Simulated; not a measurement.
# GeNH₄ (quartet): one geometry, many settings at distance Ge1–H5 along a hydrogen transfer = 2.026 Å

What do other methods and options give for GeNH₄ (quartet) at this geometry, and how long do they take?

Method: the settings change from run to run; program: unnamed code, Gaussian basis.

10 further runs of the same task are left out: 1 for a mislabelled method, 7 that didn't finish, 2 set aside as unsound or not needed.

## (1) What is computed

The geometry derives from fragments relaxed apart (PBE0/def2-TZVP) and kept rigid, so it is no stationary point. A hydrogen atom is moved between rigid fragments. No spin-orbit coupling is included. The filled d shell of Ge may be among the frozen orbitals whatever the setting's name suggests; the logs give the count.

6 atoms, charge 0, spin multiplicity 4.

Atoms are counted from 1 here; the program's logs count them from 0.

Bond lengths: Ge1–H2 1.534 Å, Ge1–H3 1.534 Å, Ge1–H4 1.534 Å, H5–N6 1.237 Å. Angles: H2–Ge1–H3 109.5°, H2–Ge1–H4 109.5°, H3–Ge1–H4 109.5°.

## (2) MP2 on ROHF/STO-3G

Input file in.yaml:

```yaml
crystal:
  periodic: [false, false, false]
  atoms:
    - {symbol: Ge, position_ang: [-0.509486, 0.000000, 0.000000]}
    - {symbol: H, position_ang: [-1.020936, 1.446599, 0.000000]}
    - {symbol: H, position_ang: [-1.020936, -0.723300, 1.252792]}
    - {symbol: H, position_ang: [-1.020936, -0.723299, -1.252792]}
    - {symbol: H, position_ang: [1.516514, 0.000000, 0.000000]}
    - {symbol: N, position_ang: [2.753514, 0.000000, 0.000000]}
basis:
  gaussian: {orbitals: STO-3G}
magnetization: {spin_polarized: false, initial_magnetization: 3}
correlation: {method: mp2, electrons: outside_noble_gas}
```

Run with:

```console
dft run in.yaml --threads 1 --pin off --events-out ev --progress --plain --max-ram 2393MiB
```

The log of the run:

```text
Functional definition: HF
  name "HF"
  cite "Fock, Z. Phys. 61, 126 (1930) doi:10.1007/BF01340294"
  parent pbe
  exchange = exact_x
  correlation = 0
292 factors; integrals over basis functions are off by at most 3.4e-5 eV
mean field evaluation 1: about -57352.8414 eV, gradient 6.6e0 eV
mean field evaluation 2: about -57352.8615 eV, gradient 6.6e0 eV
mean field evaluation 4: about -57353.1950 eV, gradient 5.8e-1 eV
mean field evaluation 8: about -57353.1981 eV, gradient 6.0e-3 eV
mean field -57353.19809752 eV, -2107.6911546899 hartree, gradient 1.3e-6 eV, S^2 3.750000; 0 other end points of the search recorded, 0 dependent functions left out
mean field evaluation 16: about -57353.4610 eV, gradient 3.1e0 eV
15 core orbitals not correlated, not the lowest: weight in the atoms' cores, before any rotation towards them, 0.731 or more for the frozen orbitals, at most 0.260 for the correlated occupied ones
reference -57353.19809752 eV, -2107.6911546899 hartree; 8, 5 occupied and 4, 7 virtual orbitals, 292 factors
second order -1.45614170 eV of doubles, -0.17213304 eV of singles
Total energy: -57354.82637226 eV, -2107.7509926828 hartree
```

It took 0.15 s on 1 thread of Intel Xeon 6975P-C, shared host.

## (3) MP2 on ROHF/6-31G

in.yaml, as its differences from that of step 2:

```diff
@@ -10,4 +10,5 @@
 basis:
-  gaussian: {orbitals: STO-3G}
+  gaussian: {orbitals: 6-31G}
 magnetization: {spin_polarized: false, initial_magnetization: 3}
-correlation: {method: mp2, electrons: outside_noble_gas}
+correlation: {method: mp2, electrons: valence}
+output: {forces: true}
```

The command is unchanged.

The log of the run (excerpt; [...] marks lines left out):

```text
Functional definition: HF
  name "HF"
  cite "Fock, Z. Phys. 61, 126 (1930) doi:10.1007/BF01340294"
  parent pbe
[...]
510 factors; integrals over basis functions are off by at most 4.2e-4 eV
[...]
mean field -58004.40820761 eV, -2131.6226848298 hartree, gradient 2.3e-6 eV, S^2 3.750000; 0 other end points of the search recorded, 0 dependent functions left out
[...]
10 core orbitals not correlated: weight in the atoms' cores, before any rotation towards them, 1.000 or more for the frozen orbitals, at most 0.000 for the correlated occupied ones
reference -58004.40820761 eV, -2131.6226848298 hartree; 13, 10 occupied and 23, 26 virtual orbitals, 510 factors
second order -7.45521183 eV of doubles, -0.17852384 eV of singles
[...]
Total energy: -58012.04194329 eV, -2131.9032194415 hartree
Atom 0 at    -0.509486     0.000000     0.000000 Å, force     0.234355    -0.000006     0.000000 eV/Å
Atom 1 at    -1.020936     1.446599     0.000000 Å, force     0.017697     0.202432    -0.000000 eV/Å
Atom 2 at    -1.020936    -0.723300     1.252792 Å, force     0.017699    -0.101213     0.175305 eV/Å
Atom 3 at    -1.020936    -0.723299    -1.252792 Å, force     0.017699    -0.101213    -0.175305 eV/Å
Atom 4 at     1.516514     0.000000     0.000000 Å, force     0.671593    -0.000000     0.000000 eV/Å
Atom 5 at     2.753514     0.000000     0.000000 Å, force    -0.959044     0.000000    -0.000000 eV/Å
Dipole moment:    -0.263461     0.000000     0.000000 e Å
```

It took 0.9 s on 1 thread of Intel Xeon 6975P-C, shared host.

## (4) HF/STO-3G

in.yaml, as its differences from that of step 3:

```diff
@@ -10,5 +10,5 @@
 basis:
-  gaussian: {orbitals: 6-31G}
+  gaussian: {orbitals: STO-3G}
 magnetization: {spin_polarized: false, initial_magnetization: 3}
-correlation: {method: mp2, electrons: valence}
-output: {forces: true}
+hamiltonian: {xc: hf}
+output: {orbitals: {seedname: orbitals}}
```

The command is unchanged.

The log of the run:

```text
Functional definition: HF
  name "HF"
  cite "Fock, Z. Phys. 61, 126 (1930) doi:10.1007/BF01340294"
  parent pbe
  exchange = exact_x
  correlation = 0
292 factors; integrals over basis functions are off by at most 3.4e-5 eV
mean field evaluation 1: about -57352.8414 eV, gradient 6.6e0 eV
mean field evaluation 2: about -57352.8615 eV, gradient 6.6e0 eV
mean field evaluation 4: about -57353.1950 eV, gradient 5.8e-1 eV
mean field evaluation 8: about -57353.1981 eV, gradient 6.0e-3 eV
mean field -57353.19809752 eV, -2107.6911546899 hartree, gradient 1.3e-5 eV, S^2 3.750000; 0 other end points of the search recorded, 0 dependent functions left out
reference -57353.19809752 eV, -2107.6911546899 hartree; 23, 20 occupied and 4, 7 virtual orbitals, 292 factors
Total energy: -57353.19809752 eV, -2107.6911546899 hartree
```

Wall time 0.12 s (1 thread of Intel Xeon 6975P-C, shared host).

## (5) HF/cc-pVDZ

in.yaml, as its differences from that of step 4:

```diff
@@ -10,5 +10,6 @@
 basis:
-  gaussian: {orbitals: STO-3G}
+  gaussian: {orbitals: cc-pVDZ}
 magnetization: {spin_polarized: false, initial_magnetization: 3}
 hamiltonian: {xc: hf}
-output: {orbitals: {seedname: orbitals}}
+scf: {lower_state_search: full}
+output: {forces: true, orbitals: {seedname: orbitals}}
```

The command is unchanged.

The log of the run (excerpt; [...] marks lines left out):

```text
Functional definition: HF
  name "HF"
  cite "Fock, Z. Phys. 61, 126 (1930) doi:10.1007/BF01340294"
  parent pbe
[...]
635 factors; integrals over basis functions are off by at most 1.6e-3 eV
[...]
mean field -58013.64698811 eV, -2131.9622037508 hartree, gradient 2.2e-5 eV, S^2 3.750000; 5 other end points of the search recorded, 0 dependent functions left out
[...]
reference -58013.64698811 eV, -2131.9622037508 hartree; 23, 20 occupied and 38, 41 virtual orbitals, 635 factors
Total energy: -58013.64698811 eV, -2131.9622037508 hartree
Atom 0 at    -0.509486     0.000000     0.000000 Å, force    -0.481337    -0.000006    -0.000000 eV/Å
Atom 1 at    -1.020936     1.446599     0.000000 Å, force     0.099773     0.076559     0.000000 eV/Å
Atom 2 at    -1.020936    -0.723300     1.252792 Å, force     0.099775    -0.038276     0.066295 eV/Å
Atom 3 at    -1.020936    -0.723299    -1.252792 Å, force     0.099775    -0.038276    -0.066295 eV/Å
Atom 4 at     1.516514     0.000000     0.000000 Å, force     2.764241    -0.000000    -0.000000 eV/Å
Atom 5 at     2.753514     0.000000     0.000000 Å, force    -2.582228     0.000000     0.000000 eV/Å
Dipole moment:    -0.302641     0.000000     0.000000 e Å
```

Wall time 1.7 s (1 thread of Intel Xeon 6975P-C, shared host).

## (6) All runs side by side

Where basis and cores are those of an earlier UCCSDT(Q)/cc-pVDZ run (-58021.0324 eV), and the state is the same kind, the miss against it is given.

| level | correlated | functions | energy (eV) | from UCCSDT(Q) (meV) | time |
| --- | --- | --- | --- | --- | --- |
| MP2 on ROHF/STO-3G | outside noble gas | 27 | -57354.8264 |  | 0.15 s |
| MP2 on ROHF/6-31G | valence | 46 | -58012.0419 |  | 0.9 s |
| HF/STO-3G |  | 27 | -57353.1981 |  | 0.12 s |
| HF/cc-pVDZ |  | 61 | -58013.6470 | 7385.4 | 1.7 s |

## (7) Summary of results

| quantity | value |
| --- | --- |
| runs | 4 |
| quickest | HF/STO-3G, 0.12 s |
| slowest | HF/cc-pVDZ, 1.7 s |

In words: Total energies in different bases, with other cores or another treatment of relativity can't be set against each other. HF/cc-pVDZ took 14 times as long as HF/STO-3G; the jobs differ in more than the method. Hartree-Fock, CASSCF and CASCI lack dynamic correlation by design.
